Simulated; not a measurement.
# Al3GaN4: As on a Al site, part 3 of 4

Aim: put As on a Al site into a supercell of Al3GaN4 (Pm host), relax it, and see where its spin, its levels and any extra charge sit.

DFT PBE, scalar-relativistic, plane waves, PAW. Earlier steps stand in the parts before.

## 4. The neutral defect

File input.yaml:

```yaml
crystal:
  lattice:
    - [5.034338, -3.125438, 5.411172]
    - [5.04105, -3.125438, -5.411172]
    - [10.075387, 6.250876, 0.0]
  atoms:
    - { symbol: As, position: [0.0943705185, 0.9046087621, 0.2487366337], spin: 0.2 }
    - { symbol: Al, position: [0.5824911114, 0.419076795, 0.2501720247] }
    - { symbol: Al, position: [0.828546728, 0.6614536369, 0.5051693304] }
    - { symbol: Al, position: [0.3350892068, 0.1646882417, 0.5004140145] }
    - { symbol: Al, position: [0.5826155372, 0.4175328586, 0.7491619413] }
    - { symbol: Al, position: [0.0825399109, 0.917430788, 0.7503054693] }
    - { symbol: Al, position: [0.3385368887, 0.1727085207, -0.0054523678] }
    - { symbol: Al, position: [0.8349838743, 0.666891486, 0.0003312088] }
    - { symbol: Al, position: [0.2907880204, 0.4597192396, 0.1249473814] }
    - { symbol: Al, position: [0.7834741472, 0.9582924307, 0.1214667447] }
    - { symbol: Al, position: [0.0459223666, 0.2083097398, 0.3764431528] }
    - { symbol: Al, position: [0.5427767324, 0.7094830819, 0.3756781719] }
    - { symbol: Al, position: [0.7927721443, 0.9580338057, 0.6256929864] }
    - { symbol: Al, position: [0.2921550136, 0.4575717821, 0.6247749346] }
    - { symbol: Al, position: [0.5423805529, 0.7088692306, 0.8761273509] }
    - { symbol: Al, position: [0.0410598549, 0.2079863855, 0.8748660932] }
    - { symbol: Al, position: [0.1631155438, 0.8343720574, -0.003580623] }
    - { symbol: Al, position: [0.6639595495, 0.3368496587, -0.000184949] }
    - { symbol: Al, position: [0.9116647884, 0.580384349, 0.2495019321] }
    - { symbol: Al, position: [0.4234965563, 0.091132961, 0.2498919417] }
    - { symbol: Al, position: [0.6658202444, 0.3343202868, 0.5002594544] }
    - { symbol: Al, position: [0.1673339844, 0.8330472617, 0.5065702583] }
    - { symbol: Al, position: [0.4147119416, 0.0852386381, 0.749823195] }
    - { symbol: Al, position: [0.9146600618, 0.5851262579, 0.7507095976] }
    - { symbol: Ga, position: [0.4578295809, 0.7932720426, 0.1228246767] }
    - { symbol: Ga, position: [0.9578013547, 0.2902486297, 0.1221687883] }
    - { symbol: Ga, position: [0.2079829576, 0.5394498765, 0.3770202151] }
    - { symbol: Ga, position: [0.7085348829, 0.0400064941, 0.3761182296] }
    - { symbol: Ga, position: [0.9577844523, 0.2921357509, 0.6252779083] }
    - { symbol: Ga, position: [0.4587103466, 0.7917987879, 0.6264691295] }
    - { symbol: Ga, position: [0.7060537653, 0.0439349414, 0.8728543935] }
    - { symbol: Ga, position: [0.2079556484, 0.5418860355, 0.873199073] }
    - { symbol: "N", position: [0.356639943, 0.6966416569, 0.0275602727] }
    - { symbol: "N", position: [0.857826197, 0.1941075561, 0.0268962739] }
    - { symbol: "N", position: [0.1092823271, 0.4456518226, 0.2778961222] }
    - { symbol: "N", position: [0.6133342099, 0.9454350397, 0.2784240239] }
    - { symbol: "N", position: [0.861046239, 0.1945145196, 0.5269865876] }
    - { symbol: "N", position: [0.3633460706, 0.6941585246, 0.529149006] }
    - { symbol: "N", position: [0.6087858157, 0.9455354763, 0.7764611755] }
    - { symbol: "N", position: [0.109756502, 0.4442269613, 0.7767614833] }
    - { symbol: "N", position: [0.9712222776, 0.8133658131, 0.1437422767], spin: 0.2 }
    - { symbol: "N", position: [0.4887294334, 0.3292206348, 0.1554381755] }
    - { symbol: "N", position: [0.738815146, 0.5719345176, 0.4058420209] }
    - { symbol: "N", position: [0.2409618138, 0.0702534058, 0.405438562] }
    - { symbol: "N", position: [0.4885460416, 0.3223524978, 0.6550766717] }
    - { symbol: "N", position: [0.9871895921, 0.8236621616, 0.6583741538] }
    - { symbol: "N", position: [0.2380873749, 0.0731087937, 0.9054794654] }
    - { symbol: "N", position: [0.7387784845, 0.5733218679, 0.9059695115] }
    - { symbol: "N", position: [0.4508733472, 0.6142459392, 0.2816839243] }
    - { symbol: "N", position: [0.9551647541, 0.1097444167, 0.2815222822], spin: 0.2 }
    - { symbol: "N", position: [0.2031525524, 0.3571478871, 0.5320597954] }
    - { symbol: "N", position: [0.7026252016, 0.8605459311, 0.5322523629] }
    - { symbol: "N", position: [0.9511817296, 0.1111022191, 0.7814839349] }
    - { symbol: "N", position: [0.4521235356, 0.6111701955, 0.7822977289] }
    - { symbol: "N", position: [0.6989740117, 0.8600053045, 0.0268972739] }
    - { symbol: "N", position: [0.2012038878, 0.3617709734, 0.0307305634] }
    - { symbol: "N", position: [0.3522331574, 1.0115890172, 0.1428815802], spin: 0.2 }
    - { symbol: "N", position: [0.8173499951, 0.4881048015, 0.1555987075] }
    - { symbol: "N", position: [0.0641540953, 0.7244453803, 0.4286258868], spin: 0.2 }
    - { symbol: "N", position: [0.5695736208, 0.2428357497, 0.4052437064] }
    - { symbol: "N", position: [0.8158510414, 0.4900796995, 0.6588408767] }
    - { symbol: "N", position: [0.3179932482, 0.9925966096, 0.6560125667] }
    - { symbol: "N", position: [0.5713529409, 0.2478027572, 0.9020594303] }
    - { symbol: "N", position: [0.0691510771, 0.7418025253, 0.9028349317] }
magnetization:
  spin_polarized: true
basis:
  ecutwfc: 420
  fft_grid_basis: typed
kpoints:
  mp_grid: { grid: [2, 2, 1] }
hamiltonian:
  xc: pbe
  pseudopotentials: { kind: paw }
scf:
  occupations: { method: gaussian, width: 0.05 }
output:
  forces: true
  stress: false
  eigenvalues: true
  bader: true
  write_density: true
  volumetric_format: npy
  populations: true
```

The run is started by

```sh
dft run input.yaml --threads 8 --pin off --max-ram 16384MiB --backend cpu --events-out ev --progress --plain --runs-dir out
```

Standard output:

```text
Warning: RAYON_NUM_THREADS=8 ignored (pool sized by the plan → 8); use --threads N
Engine: dft, aarch64-unknown-linux-gnu
Pseudopotentials: kind: paw
Pseudopotential: As, paw, valence charge 15, recommended cutoff 420 eV (normal), As.paw
Pseudopotential: Al, paw, valence charge 3, recommended cutoff 420 eV (normal), Al.paw
Pseudopotential: Ga, paw, valence charge 13, recommended cutoff 420 eV (normal), Ga.paw
Pseudopotential: N, paw, valence charge 5, recommended cutoff 420 eV (normal), N.paw
Functional definition: PBE
  parameter kappa = 0.804
  parameter beta = 0.06672455060314922
  exchange = pbe_x(kappa = kappa, mu = beta*pi^2/3)
  correlation = pbe_c(beta = beta)
Crystal: 64 atoms, lattice volume = 681.591 Å³
Basis set: ecut = 420 eV, 13323 PW (Γ), exchange–correlation on 108×108×160 points (8 copies of the dense FFT grid, shifted against one another)
Bands: 239, of which v1, the nominal top of the filled ones, is band 174 counted from 1 (173 counted from 0)
Symmetry: 1 space group operations
Space group: P1 (ITA 1), of the structure as read, at distance tolerance 8.8e-5 Å
Magnetic group: BNS 1.1 (UNI 1), of the structure as read, at distance tolerance 8.8e-5 Å
k-points: 4
Non-local potential: As, projectors of the file, l = 0: 2, l = 1: 2, l = 2: 3, l = 3: 1
Non-local potential: Al, projectors of the file, l = 0: 2, l = 1: 2, l = 2: 1
Non-local potential: Ga, projectors of the file, l = 0: 2, l = 1: 2, l = 2: 3, l = 3: 1
Non-local potential: N, projectors of the file, l = 0: 2, l = 1: 2, l = 2: 1
PAW form: soft (Blöchl's): semilocal exchange-correlation on the pseudo side does not see the compensation charge
PAW one-centre angular grid: As, 590 points (default); XC on 64 Gauss nodes
PAW one-centre angular grid: Al, 110 points (default); XC on 64 Gauss nodes
PAW one-centre angular grid: Ga, 590 points (default); XC on 64 Gauss nodes
PAW one-centre angular grid: N, 110 points (default); XC on 64 Gauss nodes
Initial density: superposition of atomic densities (chi_scale 0.1, normalization cell, long waves kept (reshape's long-wave potential 0.17 eV rms))
Starting moments: Σ|m| = 1 μB on 5 of 64 sites
Initial wavefunctions: pseudopotential atomic-orbital guess
Functional: x = pbe(κ = 0.804, μ = 0.2195149727645171), c = pbe(β = 0.06672455060314922)
SCF iter   1: F=—  HF=-59877.694341 eV  |F-HF|=—  |Δ(HF+E_count)|=         —  Δρ=6.75e-2 (↑6.60e-2 ↓6.75e-2)  dr2=1.37e2  dr2_m=1.13e-1  M=0.000 μB ∫|m|=0.219 μB  β_m=0.30  ethr=3.10e-3  ⟨swp⟩=5.9  Hψ=8199  notcnv=0  defer=127
preconditioner: auto → Resta (q_TF=auto, 2.439 Å⁻¹)  ε∞=3.7  [insulator: Δε(μ)=1.017 eV  Ē_g=15.861 eV  σ=0.050 eV  W_gap=1.00  n_scr=170 (ndim 8)  ℏωp=26.1 eV  f_vac=0.000  D(μ)=0.00/eV (n_scr^D=0)  ε∞_Penn≈3.7]
spin=Collinear: Resta preconditioning applied to the charge; magnetization (m = ρ↑ − ρ↓) channel mixes plain (no charge-response kernel on spin).
SCF iter   2: F=—  HF=-59846.988644 eV  |F-HF|=—  |Δ(HF+E_count)|=    3.07e1  Δρ=3.46e-2 (↑3.38e-2 ↓3.46e-2)  dr2=3.53e1  dr2_m=5.94e-2  M=0.000 μB ∫|m|=0.172 μB  β_m=0.30  ethr=3.10e-3  ⟨swp⟩=2.8  Hψ=3602  notcnv=0  defer=479
SCF iter   3: F=—  HF=-59837.780052 eV  |F-HF|=—  |Δ(HF+E_count)|=    9.21e0  Δρ=1.69e-2 (↑1.69e-2 ↓1.66e-2)  dr2=4.07e0  dr2_m=3.14e-2  M=0.000 μB ∫|m|=0.197 μB  β_m=0.30  ethr=3.10e-3  ⟨swp⟩=3.0  Hψ=3346  notcnv=0  defer=481
[... 5 lines left out ...]
spin-set hold released at iteration 7 (site moments contracting): the magnetisation degrees of freedom join the quasi-Newton model from the next iteration; the mixer history was flushed
[... 4 lines left out ...]
SCF iter  12: F=—  HF=-59837.151122 eV  |F-HF|=—  |Δ(HF+E_count)|=   2.86e-7  Δρ=2.83e-6 (↑2.72e-6 ↓2.83e-6)  dr2=1.59e-7  dr2_m=1.61e-8  M=0.000 μB ∫|m|=0.000 μB  β_m=0.75  ethr=1.18e-9  ⟨swp⟩=2.0  Hψ=2822  notcnv=0  defer=482
SCF iter  13: F=—  HF=-59837.151123 eV  |F-HF|=—  |Δ(HF+E_count)|=   1.06e-7  Δρ=1.42e-6 (↑1.23e-6 ↓1.42e-6)  dr2=4.64e-8  dr2_m=1.15e-9  M=0.000 μB ∫|m|=0.000 μB  β_m=0.77  ethr=2.87e-11  ⟨swp⟩=15.8  Hψ=10579  notcnv=0
[... 117 lines left out ...]
    19     Al      1.9102     0.0000
    20     Al      1.8984    -0.0000
    21     Al      1.9075     0.0000
    22     Al      1.8966     0.0000
    23     Al      1.8883    -0.0000
    24     Ga     12.2679     0.0000
    25     Ga     12.2577     0.0000
    26     Ga     12.2667     0.0000
    27     Ga     12.2581     0.0000
    28     Ga     12.2466     0.0000
    29     Ga     12.2544     0.0000
    30     Ga     12.2450     0.0000
    31     Ga     12.2537     0.0000
    32      N      5.9597     0.0000
    33      N      5.9599     0.0000
    34      N      5.9588     0.0000
    35      N      5.9646     0.0000
    36      N      5.9616     0.0000
    37      N      5.9647     0.0000
    38      N      5.9638    -0.0000
    39      N      5.9611     0.0000
    40      N      5.9642    -0.0000
    41      N      6.0352     0.0000
    42      N      6.0289     0.0000
    43      N      6.0302     0.0000
    44      N      6.0300     0.0000
    45      N      6.0379     0.0000
    46      N      6.0267     0.0000
    47      N      6.0310     0.0000
    48      N      5.8916     0.0000
    49      N      5.7752     0.0000
    50      N      5.8964     0.0000
    51      N      5.8972    -0.0000
    52      N      5.8980    -0.0000
    53      N      5.8941    -0.0000
    54      N      5.9032     0.0000
    55      N      5.8940    -0.0000
    56      N      5.9003    -0.0000
    57      N      5.9670     0.0000
    58      N      5.8935    -0.0000
    59      N      5.9601     0.0000
    60      N      5.9698     0.0000
    61      N      5.9643     0.0000
    62      N      5.9712     0.0000
    63      N      5.9717     0.0000
  spilling = 0.005313 (of n_electrons = 348.000000)
--- Bader charges: 64 sites ---
  site symbol  charge [e]  shift [e]    m [muB]
     0     As      1.2377     0.0027     0.0000
     1     Al      2.4394     0.0014     0.0000
     2     Al      2.4408     0.0015     0.0000
     3     Al      2.4376     0.0014     0.0000
     4     Al      2.4404     0.0014     0.0000
     5     Al      2.4415     0.0014     0.0000
     6     Al      2.4407     0.0015     0.0000
     7     Al      2.4408     0.0013     0.0000
     8     Al      2.4360     0.0013     0.0000
     9     Al      2.4401     0.0015     0.0000
    10     Al      2.4335     0.0012     0.0000
    11     Al      2.4358     0.0012     0.0000
    12     Al      2.4372     0.0013     0.0000
    13     Al      2.4361     0.0013     0.0000
    14     Al      2.4355     0.0012     0.0000
    15     Al      2.4358     0.0012     0.0000
    16     Al      2.4359     0.0013     0.0000
    17     Al      2.4354     0.0012     0.0000
    18     Al      2.4357     0.0013     0.0000
    19     Al      2.4375     0.0014     0.0000
    20     Al      2.4338     0.0012     0.0000
    21     Al      2.4374     0.0013     0.0000
    22     Al      2.4344     0.0012     0.0000
    23     Al      2.4358     0.0012     0.0000
    24     Ga      1.5610     0.0126     0.0000
    25     Ga      1.5609     0.0123     0.0000
    26     Ga      1.5587     0.0127     0.0000
    27     Ga      1.5616     0.0123     0.0000
    28     Ga      1.5609     0.0125     0.0000
    29     Ga      1.5582     0.0126     0.0000
    30     Ga      1.5639     0.0126     0.0000
    31     Ga      1.5578     0.0127     0.0000
    32      N     -2.2135     0.0019     0.0000
    33      N     -2.2122     0.0020     0.0000
    34      N     -2.2158     0.0019     0.0000
    35      N     -2.2161     0.0021     0.0000
    36      N     -2.2199     0.0018     0.0000
    37      N     -2.2203     0.0019     0.0000
    38      N     -2.2194     0.0019     0.0000
    39      N     -2.2172     0.0019     0.0000
    40      N     -2.1497     0.0012     0.0000
    41      N     -2.4360     0.0012     0.0000
    42      N     -2.4326     0.0011     0.0000
    43      N     -2.4278     0.0010     0.0000
    44      N     -2.4331     0.0011     0.0000
    45      N     -2.4365     0.0013     0.0000
    46      N     -2.4321     0.0010     0.0000
    47      N     -2.4293     0.0012     0.0000
    48      N     -1.9996     0.0056     0.0000
    49      N     -1.6917     0.0077     0.0000
    50      N     -2.0046     0.0059     0.0000
    51      N     -2.0005     0.0060     0.0000
    52      N     -2.0055     0.0059     0.0000
    53      N     -1.9986     0.0060     0.0000
    54      N     -2.0089     0.0060     0.0000
    55      N     -1.9987     0.0059     0.0000
    56      N     -1.9335     0.0025     0.0000
    57      N     -2.2136     0.0022     0.0000
    58      N     -1.9259     0.0028     0.0000
    59      N     -2.2127     0.0021     0.0000
    60      N     -2.2176     0.0020     0.0000
    61      N     -2.2175     0.0020     0.0000
    62      N     -2.2188     0.0020     0.0000
    63      N     -2.2186     0.0022     0.0000
  estimated error of the sums over rays = 5.7e-4 e
```

Run time: 1.8 min. Hardware: 8 threads of Arm Neoverse V2, shared host; peak memory 5.1 GiB.

Density of the defect cell less that of the perfect one in a lattice plane of the grid's cell (edges 8.03 and 11.86 Å, at 0.094 of the third edge), which holds As and Al and N.

Ten even steps from ' ' (-0.88 e/Å³) to '@' (18.97 e/Å³):
```
                                
                                
                                
                                
                                
                                
                                
                                
                                
                                
                      ..        
                                
                                
                            ::..
                          ..@@@@
                            ..::
                                
                                
                                
                                
```
Columns run along the first of these edges and rows up along the second, over one cell in 16 and 20 even steps from the bottom left corner. Atoms in the plane (fractional): As at (0.90, 0.25), Al at (0.92, 0.75), N at (0.45, 0.28), N at (0.44, 0.78).

## 5. Energy-resolved densities of the defect cell

Edit input.yaml of step 4 so:

```diff
@@ -6,3 +6,3 @@
   atoms:
-    - { symbol: As, position: [0.0943705185, 0.9046087621, 0.2487366337], spin: 0.2 }
+    - { symbol: As, position: [0.0943705185, 0.9046087621, 0.2487366337] }
     - { symbol: Al, position: [0.5824911114, 0.419076795, 0.2501720247] }
@@ -46,3 +46,3 @@
     - { symbol: "N", position: [0.109756502, 0.4442269613, 0.7767614833] }
-    - { symbol: "N", position: [0.9712222776, 0.8133658131, 0.1437422767], spin: 0.2 }
+    - { symbol: "N", position: [0.9712222776, 0.8133658131, 0.1437422767] }
     - { symbol: "N", position: [0.4887294334, 0.3292206348, 0.1554381755] }
@@ -55,3 +55,3 @@
     - { symbol: "N", position: [0.4508733472, 0.6142459392, 0.2816839243] }
-    - { symbol: "N", position: [0.9551647541, 0.1097444167, 0.2815222822], spin: 0.2 }
+    - { symbol: "N", position: [0.9551647541, 0.1097444167, 0.2815222822] }
     - { symbol: "N", position: [0.2031525524, 0.3571478871, 0.5320597954] }
@@ -62,5 +62,5 @@
     - { symbol: "N", position: [0.2012038878, 0.3617709734, 0.0307305634] }
-    - { symbol: "N", position: [0.3522331574, 1.0115890172, 0.1428815802], spin: 0.2 }
+    - { symbol: "N", position: [0.3522331574, 1.0115890172, 0.1428815802] }
     - { symbol: "N", position: [0.8173499951, 0.4881048015, 0.1555987075] }
-    - { symbol: "N", position: [0.0641540953, 0.7244453803, 0.4286258868], spin: 0.2 }
+    - { symbol: "N", position: [0.0641540953, 0.7244453803, 0.4286258868] }
     - { symbol: "N", position: [0.5695736208, 0.2428357497, 0.4052437064] }
@@ -82,2 +82,3 @@
   occupations: { method: gaussian, width: 0.05 }
+  n_extra_bands: 23
 output:
@@ -86,5 +87,20 @@
   eigenvalues: true
-  bader: true
-  write_density: true
+  bader: false
+  write_density: false
   volumetric_format: npy
   populations: true
+  band_densities:
+    - { e_range: [-1.38, -0.77] }
+    - { e_range: [0.77, 1.38] }
+    - { e_range: [-1.0, -0.75] }
+  dos:
+    e_range: [-30, 8]
+    de: 0.02
+    method: { smearing: { sigma: 0.03, scheme: gaussian } }
+    projected: { site_lists: { Al: [Al], As: [As], Ga: [Ga], "N": ["N"] } }
+checkpoint:
+  read: start.run
+  write: ck
+  compress: false
+  write_wavefunctions: false
+  write_every: 100000
```

The run is started by

```sh
dft run input.yaml --threads 8 --pin off --max-ram 16384MiB --backend cpu --events-out ev --progress --plain --runs-dir out
```

Standard output, cut to the lines that bear on the results:

```text
Warning: checkpoint.read: spin seed differs: saved b2ecb16d76ae…, current ec00cef56297…; the loaded state replaces the seed-built initial guess (but the starting_ns of a DFT+U solve that opens without the state's occupation matrices), so the run may converge into the producing seed's [...]
Warning: RAYON_NUM_THREADS=8 ignored (pool sized by the plan → 8); use --threads N
scf.n_extra_bands = 23 over 174 filled bands (N_el = 348.0): the run solves 197 bands
[...]
[... 2 set-up lines as earlier in the session ...]
[...]
    56      N      5.9003    -0.0000
    57      N      5.9670     0.0000
    58      N      5.8935    -0.0000
    59      N      5.9601     0.0000
    60      N      5.9698     0.0000
    61      N      5.9643     0.0000
    62      N      5.9712     0.0000
    63      N      5.9717     0.0000
  spilling = 0.005313 (of n_electrons = 348.000000)
--- Band densities, each state counted as filled ---
  window                                       electrons  max residual (eV)  cut levels
  e_range: [-1.38, -0.77]            1.000000 + 1.000000             3.2e-6           0
  e_range: [0.77, 1.38]              1.250000 + 1.250000             1.4e-4           0
  e_range: [-1, -0.75]               1.000000 + 1.000000             3.2e-6           0
```

It took 16 s on 8 threads of Arm Neoverse V2, shared host; peak memory 4.6 GiB.

A state near the Fermi level.

The state is localised: about 85 % lies on the atoms within 3.2 Å of the site, which are 30 % of all atoms; mostly on three N atoms 2.2 Å from the site (60 % together), the As atom at the site (20 %) and one N atom 1.9 Å from the site (under 10 %). Its character is N 2p (65 %) and As 4s (20 %). The window holds 2 spin-orbitals, filled. The perfect supercell's gap is 3.6 eV at this level.

(Continued in part 4 of 4.)
